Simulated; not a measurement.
# WNCl (singlet): PBE, r2SCAN, PBE0, B3LYP, wB97M-V, B2PLYP, RKS PBE0, RPA-PBE over displaced geometries, def2-SVP

How well do these functionals follow the top wave-function level for WNCl (singlet) over displaced geometries?

Program: an electronic-structure code, Gaussian basis. Level of theory: def2-SVP, all electrons in the functionals, frozen cores in the correlation of double hybrids and RPA. These are calculated values, not measurements.

Plan: PBE, r2SCAN, PBE0, B3LYP, wB97M-V, B2PLYP, RKS PBE0, RPA-PBE, at charge 0, singlet; displaced geometry v1; displaced geometry v2.

9 further runs of the same task are left out: 2 that didn't finish, 7 set aside as unsound or not needed. Runs told in other sessions of the task aren't counted.

### Step 1. The geometry

The geometry is a PBE0/def2-TZVP stationary point (not a proven minimum). No spin-orbit coupling is included. Elements past krypton take def2 core potentials.

3 atoms, charge 0, spin multiplicity 1.

Atoms are counted from 1 here; the program's logs count them from 0.

Bond lengths: W1–N2 1.647 Å, W1–Cl3 2.208 Å. Angles: N2–W1–Cl3 103.6°.

As a file:

```mol
ClNW
  3D, bonds by distance, orders not assigned

  3  2  0  0  0  0  0  0  0  0999 V2000
    0.0000    0.1409    0.2947 W   0  0
    0.0000   -1.3858    0.9132 N   0  0
    0.0000   -0.1831   -1.8891 Cl  0  0
  1  2  8  0
  1  3  8  0
M  END
```

No dispersion term is added; wB97M-V holds VV10 nonlocal correlation. B3LYP takes the VWN-RPA correlation.

The geometry shown and the zero of energy belong to the point charge 0, singlet. The yardstick, UCCSD(T), and other wave-function levels (R restricted, U unrestricted, valence and pair active spaces) come from earlier runs.

### Step 2. PBE, charge 0, singlet

in.yaml

```yaml
crystal:
  periodic: [false, false, false]
  atoms:
    - {symbol: W, position_ang: [0.000000, 0.140900, 0.294733]}
    - {symbol: N, position_ang: [0.000000, -1.385836, 0.913166]}
    - {symbol: Cl, position_ang: [0.000000, -0.183117, -1.889096]}
basis:
  gaussian: {orbitals: def2-SVP}
magnetization: {spin_polarized: true, initial_magnetization: 0}
hamiltonian: {xc: {name: PBE}}
output: {orbitals: {seedname: orbitals}}
```

Launch:

```sh
$ dft run in.yaml --threads 1 --pin off --events-out ev --progress --plain --max-ram 2393MiB
```

Standard output (excerpt; [...] marks lines left out):

```text
Functional definition: PBE
  name "PBE"
  cite "Perdew, Burke & Ernzerhof, Phys. Rev. Lett. 77, 3865 (1996) doi:10.1103/PhysRevLett.77.3865"
  parent pbe
[...]
674 factors; their error is unknown
[...]
mean field -15826.72138823 eV, -581.6212832804 hartree, gradient 1.1e-5 eV, S^2 0.830498; 11 other end points of the search recorded, 0 dependent functions left out
reference -15826.72143045 eV, -581.6212848320 hartree; 19, 19 occupied and 45, 45 virtual orbitals, 674 factors
Total energy: -15826.72143045 eV, -581.6212848320 hartree
```

It took 24 s on 1 thread of Arm Neoverse V2, shared host.

From the report: ⟨S²⟩ of the determinant 0.830 (pure singlet: 0.00). The determinant of PBE (⟨S²⟩ 0.83) is far from a pure spin state, so its energy mixes those of several spin states; that is harmless only where they are near-degenerate.

### Step 3. PBE, displaced geometry v1

in.yaml

```yaml
crystal:
  periodic: [false, false, false]
  atoms:
    - {symbol: W, position_ang: [-0.007112, 0.135309, 0.303573]}
    - {symbol: N, position_ang: [-0.007945, -1.407569, 0.910853]}
    - {symbol: Cl, position_ang: [0.040019, -0.145540, -1.934022]}
basis:
  gaussian: {orbitals: def2-SVP}
magnetization: {spin_polarized: true, initial_magnetization: 0}
hamiltonian: {xc: {name: PBE}}
output: {orbitals: {seedname: orbitals}}
```

The command is unchanged.

Standard output (excerpt; [...] marks lines left out):

```text
Functional definition: PBE
  name "PBE"
  cite "Perdew, Burke & Ernzerhof, Phys. Rev. Lett. 77, 3865 (1996) doi:10.1103/PhysRevLett.77.3865"
  parent pbe
[...]
674 factors; their error is unknown
[...]
mean field -15826.76886099 eV, -581.6230278723 hartree, gradient 1.4e-5 eV, S^2 0.858740; 11 other end points of the search recorded, 0 dependent functions left out
reference -15826.76890321 eV, -581.6230294238 hartree; 19, 19 occupied and 45, 45 virtual orbitals, 674 factors
Total energy: -15826.76890321 eV, -581.6230294238 hartree
```

Wall time 23 s (1 thread of Arm Neoverse V2, shared host).

From the report: ⟨S²⟩ of the determinant 0.859 (pure singlet: 0.00). The determinant of PBE (⟨S²⟩ 0.86) is far from a pure spin state, so its energy mixes those of several spin states; that is harmless only where they are near-degenerate.

From charge 0, singlet: -47.5 meV.

### Step 4. PBE, displaced geometry v2

in.yaml

```yaml
crystal:
  periodic: [false, false, false]
  atoms:
    - {symbol: W, position_ang: [0.023310, 0.144052, 0.293518]}
    - {symbol: N, position_ang: [-0.141564, -1.374310, 0.923545]}
    - {symbol: Cl, position_ang: [-0.064944, -0.204015, -1.886897]}
basis:
  gaussian: {orbitals: def2-SVP}
magnetization: {spin_polarized: true, initial_magnetization: 0}
hamiltonian: {xc: {name: PBE}}
output: {orbitals: {seedname: orbitals}}
```

Same command.

Standard output (excerpt; [...] marks lines left out):

```text
Functional definition: PBE
  name "PBE"
  cite "Perdew, Burke & Ernzerhof, Phys. Rev. Lett. 77, 3865 (1996) doi:10.1103/PhysRevLett.77.3865"
  parent pbe
[...]
674 factors; their error is unknown
[...]
mean field -15826.72985944 eV, -581.6215945915 hartree, gradient 1.7e-5 eV, S^2 0.830217; 11 other end points of the search recorded, 0 dependent functions left out
reference -15826.72990164 eV, -581.6215961426 hartree; 19, 19 occupied and 45, 45 virtual orbitals, 674 factors
Total energy: -15826.72990164 eV, -581.6215961426 hartree
```

Run time: 23 s. Hardware: 1 thread of Arm Neoverse V2, shared host.

From the report: ⟨S²⟩ of the determinant 0.830 (pure singlet: 0.00). The determinant of PBE (⟨S²⟩ 0.83) is far from a pure spin state, so its energy mixes those of several spin states; that is harmless only where they are near-degenerate.

From charge 0, singlet: -8.5 meV.

### Step 5. r2SCAN, charge 0, singlet

in.yaml

```yaml
crystal:
  periodic: [false, false, false]
  atoms:
    - {symbol: W, position_ang: [0.000000, 0.140900, 0.294733]}
    - {symbol: N, position_ang: [0.000000, -1.385836, 0.913166]}
    - {symbol: Cl, position_ang: [0.000000, -0.183117, -1.889096]}
basis:
  gaussian: {orbitals: def2-SVP}
magnetization: {spin_polarized: true, initial_magnetization: 0}
hamiltonian: {xc: {name: r2SCAN}}
output: {forces: true}
```

Same command.

Standard output (excerpt; [...] marks lines left out):

```text
Functional definition: r2SCAN
  name "r2SCAN"
  cite "Furness, Kaplan, Ning, Perdew & Sun, J. Phys. Chem. Lett. 11, 8208 (2020) doi:10.1021/acs.jpclett.0c02405"
  cite "Furness, Kaplan, Ning, Perdew & Sun, J. Phys. Chem. Lett. 11, 9248 (2020) doi:10.1021/acs.jpclett.0c03077"
  parent r2scan
[...]
674 factors; their error is unknown
[...]
reference -15831.60734872 eV, -581.8008390167 hartree; 19, 19 occupied and 45, 45 virtual orbitals, 674 factors
Total energy: -15831.60734872 eV, -581.8008390167 hartree
Atom 0 at     0.000000     0.140900     0.294733 Å, force    -0.000002     1.019093     0.753700 eV/Å
Atom 1 at     0.000000    -1.385836     0.913166 Å, force     0.000000    -0.940757     0.544545 eV/Å
Atom 2 at     0.000000    -0.183117    -1.889096 Å, force     0.000001    -0.078336    -1.298245 eV/Å
Dipole moment:    -0.000000     0.788868     0.233273 e Å
```

Wall time 57 s (1 thread of Arm Neoverse V2, shared host).

From the report: ⟨S²⟩ of the determinant 0.913 (pure singlet: 0.00). The determinant of r2SCAN (⟨S²⟩ 0.91) is far from a pure spin state, so its energy mixes those of several spin states; that is harmless only where they are near-degenerate.

### Step 6. r2SCAN, displaced geometry v1

in.yaml

```yaml
crystal:
  periodic: [false, false, false]
  atoms:
    - {symbol: W, position_ang: [-0.007112, 0.135309, 0.303573]}
    - {symbol: N, position_ang: [-0.007945, -1.407569, 0.910853]}
    - {symbol: Cl, position_ang: [0.040019, -0.145540, -1.934022]}
basis:
  gaussian: {orbitals: def2-SVP}
magnetization: {spin_polarized: true, initial_magnetization: 0}
hamiltonian: {xc: {name: r2SCAN}}
output: {forces: true}
```

The command is unchanged.

Standard output:

```text
Functional definition: r2SCAN
  name "r2SCAN"
  cite "Furness, Kaplan, Ning, Perdew & Sun, J. Phys. Chem. Lett. 11, 8208 (2020) doi:10.1021/acs.jpclett.0c02405"
  cite "Furness, Kaplan, Ning, Perdew & Sun, J. Phys. Chem. Lett. 11, 9248 (2020) doi:10.1021/acs.jpclett.0c03077"
  parent r2scan
  parameter k0 = 0.174
  parameter k1 = 0.065
  parameter a1 = 4.9479
  exchange = r2scan_x(k0 = k0, k1 = k1, a1 = a1)
  correlation = r2scan_c
674 factors; their error is unknown
mean field evaluation 1: about -15817.6720 eV, gradient 5.6e1 eV
mean field evaluation 2: about -15627.9411 eV, gradient 1.6e2 eV
mean field evaluation 4: about -15819.2356 eV, gradient 4.7e1 eV
mean field evaluation 8: about -15831.1228 eV, gradient 1.4e-1 eV
mean field evaluation 16: about -15831.0775 eV, gradient 7.4e-4 eV
mean field evaluation 32: about -15817.6720 eV, gradient 5.6e1 eV
mean field evaluation 64: about -15829.6181 eV, gradient 8.0e0 eV
mean field evaluation 96: about -15830.6076 eV, gradient 4.1e0 eV
mean field evaluation 128: about -15831.6443 eV, gradient 6.7e-1 eV
mean field -15831.65534410 eV, -581.8026028144 hartree, gradient 1.8e-5 eV, S^2 0.928185; 8 other end points of the search recorded, 0 dependent functions left out
the calculation of the forces begins
reference -15831.65536956 eV, -581.8026037498 hartree; 19, 19 occupied and 45, 45 virtual orbitals, 674 factors
Total energy: -15831.65536956 eV, -581.8026037498 hartree
Atom 0 at    -0.007112     0.135309     0.303573 Å, force    -0.003711     0.176734     0.119941 eV/Å
Atom 1 at    -0.007945    -1.407569     0.910853 Å, force    -0.002605    -0.220350     0.210055 eV/Å
Atom 2 at     0.040019    -0.145540    -1.934022 Å, force     0.006316     0.043616    -0.329996 eV/Å
Dipole moment:    -0.011671     0.798747     0.286742 e Å
```

Wall time 54 s (1 thread of Arm Neoverse V2, shared host).

From the report: ⟨S²⟩ of the determinant 0.928 (pure singlet: 0.00). The determinant of r2SCAN (⟨S²⟩ 0.93) is far from a pure spin state, so its energy mixes those of several spin states; that is harmless only where they are near-degenerate.

From charge 0, singlet: -48.0 meV.

### Step 7. r2SCAN, displaced geometry v2

in.yaml

```yaml
crystal:
  periodic: [false, false, false]
  atoms:
    - {symbol: W, position_ang: [0.023310, 0.144052, 0.293518]}
    - {symbol: N, position_ang: [-0.141564, -1.374310, 0.923545]}
    - {symbol: Cl, position_ang: [-0.064944, -0.204015, -1.886897]}
basis:
  gaussian: {orbitals: def2-SVP}
magnetization: {spin_polarized: true, initial_magnetization: 0}
hamiltonian: {xc: {name: r2SCAN}}
output: {forces: true}
```

Launched as before.

Standard output:

```text
Functional definition: r2SCAN
  name "r2SCAN"
  cite "Furness, Kaplan, Ning, Perdew & Sun, J. Phys. Chem. Lett. 11, 8208 (2020) doi:10.1021/acs.jpclett.0c02405"
  cite "Furness, Kaplan, Ning, Perdew & Sun, J. Phys. Chem. Lett. 11, 9248 (2020) doi:10.1021/acs.jpclett.0c03077"
  parent r2scan
  parameter k0 = 0.174
  parameter k1 = 0.065
  parameter a1 = 4.9479
  exchange = r2scan_x(k0 = k0, k1 = k1, a1 = a1)
  correlation = r2scan_c
674 factors; their error is unknown
mean field evaluation 1: about -15817.6958 eV, gradient 5.6e1 eV
mean field evaluation 2: about -15630.9051 eV, gradient 1.6e2 eV
mean field evaluation 4: about -15820.3771 eV, gradient 4.5e1 eV
mean field evaluation 8: about -15831.1244 eV, gradient 1.3e-1 eV
mean field evaluation 16: about -15831.0797 eV, gradient 7.3e-4 eV
mean field evaluation 32: about -15830.7929 eV, gradient 6.5e0 eV
mean field evaluation 64: about -15831.0797 eV, gradient 2.7e-3 eV
mean field evaluation 96: about -15831.3387 eV, gradient 5.4e-5 eV
mean field evaluation 128: about -15831.0373 eV, gradient 2.0e0 eV
mean field -15831.61212646 eV, -581.8010145952 hartree, gradient 1.2e-5 eV, S^2 0.912371; 8 other end points of the search recorded, 0 dependent functions left out
the calculation of the forces begins
reference -15831.61215189 eV, -581.8010155300 hartree; 19, 19 occupied and 45, 45 virtual orbitals, 674 factors
Total energy: -15831.61215189 eV, -581.8010155300 hartree
Atom 0 at     0.023310     0.144052     0.293518 Å, force     0.095665     0.667295     0.792214 eV/Å
Atom 1 at    -0.141564    -1.374310     0.923545 Å, force    -0.061708    -0.608479     0.453609 eV/Å
Atom 2 at    -0.064944    -0.204015    -1.886897 Å, force    -0.033957    -0.058816    -1.245823 eV/Å
Dipole moment:     0.097775     0.789710     0.226249 e Å
```

Run time: 56 s. Hardware: 1 thread of Arm Neoverse V2, shared host.

From the report: ⟨S²⟩ of the determinant 0.912 (pure singlet: 0.00). The determinant of r2SCAN (⟨S²⟩ 0.91) is far from a pure spin state, so its energy mixes those of several spin states; that is harmless only where they are near-degenerate.

From charge 0, singlet: -4.8 meV.

### Step 8. PBE0, charge 0, singlet

in.yaml

```yaml
crystal:
  periodic: [false, false, false]
  atoms:
    - {symbol: W, position_ang: [0.000000, 0.140900, 0.294733]}
    - {symbol: N, position_ang: [0.000000, -1.385836, 0.913166]}
    - {symbol: Cl, position_ang: [0.000000, -0.183117, -1.889096]}
basis:
  gaussian: {orbitals: def2-SVP}
magnetization: {spin_polarized: true, initial_magnetization: 0}
hamiltonian: {xc: {name: PBE0}}
output: {forces: true, orbitals: {seedname: orbitals}}
```

The command is unchanged.

Standard output:

```text
Functional definition: PBE0
  name "PBE0"
  cite "Adamo & Barone, J. Chem. Phys. 110, 6158 (1999) doi:10.1063/1.478522"
  cite "Perdew, Burke & Ernzerhof, Phys. Rev. Lett. 77, 3865 (1996) doi:10.1103/PhysRevLett.77.3865"
  parent pbe
  parameter a = 0.25
  parameter kappa = 0.804
  parameter beta = 0.06672455060314922
  exchange = (1 - a)*pbe_x(kappa = kappa, mu = beta*pi^2/3) + a*exact_x
  correlation = pbe_c(beta = beta)
615 factors; integrals over basis functions are off by at most 9.5e-4 eV
mean field evaluation 1: about -15813.2315 eV, gradient 5.4e1 eV
mean field evaluation 2: about -15653.5813 eV, gradient 1.6e2 eV
mean field evaluation 4: about -15823.4662 eV, gradient 1.9e1 eV
mean field evaluation 8: about -15825.4424 eV, gradient 4.7e-1 eV
mean field evaluation 16: about -15825.4440 eV, gradient 1.1e-3 eV
mean field evaluation 32: about -15825.8217 eV, gradient 1.1e0 eV
mean field -15825.84210634 eV, -581.5889702671 hartree, gradient 2.1e-5 eV, S^2 0.898165; 7 other end points of the search recorded, 0 dependent functions left out
the calculation of the forces begins
reference -15825.84213860 eV, -581.5889714525 hartree; 19, 19 occupied and 45, 45 virtual orbitals, 615 factors
Total energy: -15825.84213860 eV, -581.5889714525 hartree
Atom 0 at     0.000000     0.140900     0.294733 Å, force     0.000005     0.235171     0.911364 eV/Å
Atom 1 at     0.000000    -1.385836     0.913166 Å, force    -0.000002    -0.181313     0.240960 eV/Å
Atom 2 at     0.000000    -0.183117    -1.889096 Å, force    -0.000004    -0.053858    -1.152324 eV/Å
Dipole moment:     0.000001     0.812398     0.245314 e Å
```

It took 12 s on 1 thread of Arm Neoverse V2, shared host.

From the report: ⟨S²⟩ of the determinant 0.898 (pure singlet: 0.00). The determinant of PBE0 (⟨S²⟩ 0.90) is far from a pure spin state, so its energy mixes those of several spin states; that is harmless only where they are near-degenerate.

### Step 9. PBE0, displaced geometry v1

in.yaml

```yaml
crystal:
  periodic: [false, false, false]
  atoms:
    - {symbol: W, position_ang: [-0.007112, 0.135309, 0.303573]}
    - {symbol: N, position_ang: [-0.007945, -1.407569, 0.910853]}
    - {symbol: Cl, position_ang: [0.040019, -0.145540, -1.934022]}
basis:
  gaussian: {orbitals: def2-SVP}
magnetization: {spin_polarized: true, initial_magnetization: 0}
hamiltonian: {xc: {name: PBE0}}
output: {forces: true, orbitals: {seedname: orbitals}}
```

The command is unchanged.

Standard output:

```text
Functional definition: PBE0
  name "PBE0"
  cite "Adamo & Barone, J. Chem. Phys. 110, 6158 (1999) doi:10.1063/1.478522"
  cite "Perdew, Burke & Ernzerhof, Phys. Rev. Lett. 77, 3865 (1996) doi:10.1103/PhysRevLett.77.3865"
  parent pbe
  parameter a = 0.25
  parameter kappa = 0.804
  parameter beta = 0.06672455060314922
  exchange = (1 - a)*pbe_x(kappa = kappa, mu = beta*pi^2/3) + a*exact_x
  correlation = pbe_c(beta = beta)
615 factors; integrals over basis functions are off by at most 9.5e-4 eV
mean field evaluation 1: about -15813.0095 eV, gradient 5.4e1 eV
mean field evaluation 2: about -15648.5684 eV, gradient 1.6e2 eV
mean field evaluation 4: about -15823.5564 eV, gradient 1.8e1 eV
mean field evaluation 8: about -15825.4298 eV, gradient 4.9e-1 eV
mean field evaluation 16: about -15825.4316 eV, gradient 1.2e-3 eV
mean field evaluation 32: about -15825.8748 eV, gradient 2.3e-5 eV
mean field -15825.87479401 eV, -581.5901715168 hartree, gradient 6.4e-6 eV, S^2 0.919899; 7 other end points of the search recorded, 0 dependent functions left out
the calculation of the forces begins
reference -15825.87482627 eV, -581.5901727023 hartree; 19, 19 occupied and 45, 45 virtual orbitals, 615 factors
Total energy: -15825.87482627 eV, -581.5901727023 hartree
Atom 0 at    -0.007112     0.135309     0.303573 Å, force    -0.001233    -0.602181     0.281793 eV/Å
Atom 1 at    -0.007945    -1.407569     0.910853 Å, force    -0.002357     0.536847    -0.079780 eV/Å
Atom 2 at     0.040019    -0.145540    -1.934022 Å, force     0.003589     0.065334    -0.202013 eV/Å
Dipole moment:    -0.012141     0.823587     0.300790 e Å
```

It took 12 s on 1 thread of Arm Neoverse V2, shared host.

From the report: ⟨S²⟩ of the determinant 0.920 (pure singlet: 0.00). The determinant of PBE0 (⟨S²⟩ 0.92) is far from a pure spin state, so its energy mixes those of several spin states; that is harmless only where they are near-degenerate.

From charge 0, singlet: -32.7 meV.

(Continued in part 2 of 3.)
